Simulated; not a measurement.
# InPd: response to strain, part 2 of 2

Aim: deform InPd (z strained by -1.5 % at fixed volume) and compute stress, forces and field gradients with LAPW, PAW and all-electron datasets made for the crystal.

DFT LDA; a Materials Project cell. «Crystal datasets» are all-electron PAW datasets made for this crystal. The steps go on from the part before.

## Step 5: All-electron PAW on datasets made for the crystal

Input file input.yaml:

```yaml
crystal:
  lattice:
    - [3.2967034778, 0.0, 0.0]
    - [0.0, 3.2967034778, 0.0]
    - [0.0, 0.0, 3.2228065083]
  atoms:
    - { symbol: In, position: [0.0, 0.0, 0.0] }
    - { symbol: Pd, position: [0.5, 0.5, 0.5] }
kpoints:
  mp_grid: { grid: [13, 13, 13] }
scf:
  occupations: { method: fermi_dirac, width: 0.03 }
hamiltonian:
  xc: lda
  pseudopotentials: { kind: all_electron, datasets: crystal }
output:
  forces: true
  stress: true
  eigenvalues: true
  efg: { contact_densities: true }
```

What it wrote:

```text
hamiltonian.pseudopotentials.datasets: crystal makes datasets for this crystal and solves the spheres of its atoms anew in each pass: cutoff 260.0 eV, the density's 1040.0 eV; for an error of 0.50 meV an atom under PBE, 1.0 meV for the cell; an energy difference from a run of another recipe may be off by several times the error for the cell, under r2SCAN by more, where some 0.1 meV an atom stays at smaller errors; Pd in spheres of 1.376 Å, 10 of its electrons in bands, 8 on its site; In in spheres of 1.376 Å, 13 of its electrons in bands, 8 on its site; only band paths and densities of states list, in semicore columns, the levels of the semicore shells that are solved separately: 4s of Pd, 4p of Pd, 4s of In, 4p of In
Pd, In: output.efg is read without spin–orbit coupling, which moves field gradients at and beside such atoms by some per cent and up to a factor of two; PAW files take it under magnetization.noncollinear and magnetization.spin_orbit
Engine: dft
Pseudopotentials: kind: all_electron
Pseudopotential: In, paw, valence charge 21, recommended cutoff 260 eV (normal), Koelling and Harmon's equation, gaussian nucleus
Pseudopotential: Pd, paw, valence charge 18, recommended cutoff 260 eV (normal), Koelling and Harmon's equation, gaussian nucleus
Functional definition: SPW92
  exchange = slater_x
  correlation = pw_c
Crystal: 2 atoms, lattice volume = 35.026 Å³
Basis set: ecut = 260 eV, 341 PW (Γ)
Bands: 16, of which v1, the nominal top of the filled ones, is band 12 counted from 1 (11 counted from 0)
Symmetry: 16 space group operations
Space group: P4/mmm (ITA 123), of the structure as read, at distance tolerance 3.3e-5 Å
k-points: 196 of 2197
Non-local potential: In, projectors of the file, l = 0: 1, l = 1: 1, l = 2: 2
Non-local potential: Pd, projectors of the file, l = 0: 1, l = 1: 1, l = 2: 2
PAW form: soft (Blöchl's): semilocal exchange-correlation on the pseudo side does not see the compensation charge
PAW one-centre angular grid: In, 590 points (default); XC on its mesh's 1869 points in the sphere
PAW one-centre angular grid: Pd, 590 points (default); XC on its mesh's 1877 points in the sphere
Initial density: superposition of atomic densities (neutral atoms: chi_scale 0, normalization atom)
Initial wavefunctions: pseudopotential atomic-orbital guess
Functional: x = slater, c = lda
iter 1 solved again at ethr=4.34e-3 eV; its pass at ethr=1.00e-1 eV (dr2=9.97e-1 eV) is discarded
SCF iter   1: F=—  HF=-297085.412633 eV  |F-HF|=—  |Δ(HF+E_count)|=         —  Δρ=5.34e-2  dr2=1.01e0  ethr=4.34e-3  ⟨swp⟩=3.0  Hψ=16272  notcnv=0
preconditioner: auto → none  [metal: Δε(μ)=0.008 eV  Ē_g=13.811 eV  σ=0.030 eV  W_gap=0.07  n_scr=6 (ndim 8)  ℏωp=30.1 eV  f_vac=0.000  D(μ)=1.14/eV (n_scr^D=6)  sad-step TF]
SCF iter   2: F=—  HF=-297085.151997 eV  |F-HF|=—  |Δ(HF+E_count)|=   2.61e-1  Δρ=2.22e-2  dr2=2.04e-1  ethr=4.34e-3  ⟨swp⟩=2.0  Hψ=6272  notcnv=0
SCF iter   3: F=—  HF=-297085.063976 eV  |F-HF|=—  |Δ(HF+E_count)|=   8.80e-2  Δρ=1.34e-2  dr2=8.71e-2  ethr=8.85e-4  ⟨swp⟩=3.1  Hψ=8117  notcnv=0
SCF iter   4: F=—  HF=-297085.050570 eV  |F-HF|=—  |Δ(HF+E_count)|=   1.34e-2  Δρ=9.32e-3  dr2=3.88e-2  ethr=3.79e-4  ⟨swp⟩=3.0  Hψ=9221  notcnv=0  defer=2
SCF iter   5: F=—  HF=-297085.051870 eV  |F-HF|=—  |Δ(HF+E_count)|=   1.30e-3  Δρ=6.10e-3  dr2=1.57e-2  ethr=1.69e-4  ⟨swp⟩=2.0  Hψ=6269  notcnv=0  defer=2
iter 6 solved again at ethr=1.23e-6 eV; its pass at ethr=6.83e-5 eV (dr2=2.82e-4 eV) is discarded
SCF iter   6: F=—  HF=-297085.052650 eV  |F-HF|=—  |Δ(HF+E_count)|=   7.79e-4  Δρ=7.75e-4  dr2=2.78e-4  ethr=1.23e-6  ⟨swp⟩=2.7  Hψ=13421  notcnv=0  defer=2
SCF iter   7: F=—  HF=-297085.052578 eV  |F-HF|=—  |Δ(HF+E_count)|=   7.19e-5  Δρ=1.51e-4  dr2=8.77e-6  ethr=1.21e-6  ⟨swp⟩=3.0  Hψ=6479  notcnv=0
SCF iter   8: F=—  HF=-297085.052579 eV  |F-HF|=—  |Δ(HF+E_count)|=   1.77e-6  Δρ=1.70e-5  dr2=6.81e-8  ethr=3.81e-8  ⟨swp⟩=3.0  Hψ=5746  notcnv=0
SCF iter   9: F=-297085.052580 eV  HF=-297085.052580 eV  |F-HF|=9.02e-9  |Δ(HF+E_count)|=   4.20e-8  Δρ=5.14e-6  dr2=1.11e-8  ethr=2.96e-10  ⟨swp⟩=3.0  Hψ=7031  notcnv=0
SCF 1 converged in 9 iterations: F = -297085.052588 eV  dr2 = 1.11e-8
  Residual-converged pass: ⟨swp⟩=3.0  Hψ=6015  notcnv=0  max |occ|·‖R‖ = 5.2e-6 eV (tolerance 5.3e-6 eV)  dr2=1.11e-8  dr2_onsite=7.88e-9  max |Δocc| = 1.9e-10
SCF converged after 9 iterations
Free energy (F): -297085.052588 eV
Harris-Foulkes:  -297085.052588 eV  (|F-HF|=9.02e-9)
Internal energy: -297085.049196 eV  (E = F + TS)
E sigma→0 (E₀):  -297085.050892 eV
Entropy (-TS):   -0.003392 eV (-1.696 meV/atom)
Past the cutoff: the bands carry plane waves up to 1.75 times it, of which those up to 1.5 times it add -0.000348 eV an atom, each by itself; the spheres take 0.000598 eV an atom off the energy for waves past 1.75 times it
By the cutoff:   a pressure is off by up to 0.011 GPa (1.2 times the spheres' own share and the shells' term, over an atom's volume, and 0.004 GPa: a bound that held against runs at twice the plane waves)
Past the cutoffs: a stress includes 0.0029 GPa for waves and charges beyond them, in addition to the slope of what the spheres take
In the spheres:  the bands' charges fall short by 2.4e-6 e at most (sound up to 1e-3), those of shells solved beside the bands by 4.7e-7 e (sound up to 5e-4)
Fermi energy:    19.582621 eV
--- Per-component energies (eV) ---
  The terms above E_closure are by the made datasets' own strengths, without shells solved beside the bands.
--- Forces (eV/Å), atoms counted from 1 ---
  atom   1  In     0.00000000    -0.00000000     0.00000000
  atom   2  Pd    -0.00000000    -0.00000000     0.00000000
  max |Σ_I F_I| component: 1.26e-29 eV/Å
--- Stress (GPa, compression-positive) ---
       -7.070519       0.000000       0.000000
        0.000000      -7.070519       0.000000
        0.000000       0.000000      -6.504399
  P = ⅓ Tr σ = -6.8818 GPa (-68.818 kbar)
  It holds what live shells' own plane waves past their cutoff add
--- PAW observables at the nuclei: V_zz in 10²¹ V/m², potentials from the cell's mean, atoms counted from 1 ---
  atom   1  In V_zz =    +0.214059   η = 0.0000   by run symmetry: allowed
            electrostatic potential = -7942.261381 V   contact ρ = 1128368.195499 e/Å³
  atom   2  Pd V_zz =    -0.679125   η = 0.0000   by run symmetry: allowed
            electrostatic potential = -7249.487227 V   contact ρ = 862073.052895 e/Å³
--- Band table (eV; the first three rows and the last of 196) ---
  k-point 0: bands = ["4.6758", "4.7120", "5.0976", "5.1138", "5.1138", "9.4193", "15.7223", "15.7559", "17.2364", "17.2977", "17.2977", "23.4748", "23.4748", "24.1080"]
  k-point 1: bands = ["4.6988", "4.7157", "5.0998", "5.1063", "5.1063", "9.5161", "15.7459", "15.7574", "17.2188", "17.2188", "17.2319", "23.4039", "23.6724", "23.6724"]
  k-point 2: bands = ["4.7259", "4.7622", "5.0857", "5.0857", "5.1058", "9.8059", "15.7618", "15.7924", "17.0162", "17.0162", "17.2195", "21.9810", "24.2311", "24.2311"]
  k-point 195: bands = ["4.8255", "4.8287", "4.8484", "5.3073", "5.3284", "14.5805", "14.7078", "14.7141", "17.8110", "17.8889", "19.3872", "22.2040", "23.0038", "23.0455"]
```

Wall time 23 s (1 thread, shared host).

Read from it: pressure -6.88 GPa; no gap; Vzz In1 0.21 (η = 0.00), Pd2 -0.68 (η = 0.00) (10²¹ V/m²).

## Step 6: Stress and forces compared

Stress (GPa, compression positive):

```csv
method,xx,yy,zz,yz,xz,xy
LAPW,-7.07,-7.07,-6.50,0.00,0.00,0.00
PAW,-7.09,-7.09,-6.53,0.00,0.00,0.00
crystal datasets,-7.07,-7.07,-6.50,0.00,0.00,0.00
```

```
          method  pressure (GPa)  Vzz In1 (10²¹ V/m²)  Vzz Pd2 (10²¹ V/m²)  SCF cycles, all passes   time
            LAPW           -6.88                    –                    –                      10   62 s
             PAW           -6.90                 0.20                -0.68                       6  8.4 s
crystal datasets           -6.88                 0.21                -0.68                       9   23 s
```

## Step 7: What came out

The summary covers parts 1 to 2.

| quantity | value |
| --- | --- |
| pressure | LAPW -6.88, PAW -6.90, crystal datasets -6.88 GPa |
| largest shear or deviatoric stress (LAPW) | 0.38 GPa |

What this shows: The largest part of the stress beyond the pressure is 0.38 GPa in size, in the zz component; the atoms are carried along and not relaxed. No run of the undeformed cell stands beside it, so the pressure holds what the given cell had before the change. PAW: stress within 0.02 GPa of LAPW. Crystal datasets: stress within 0.01 GPa of LAPW.
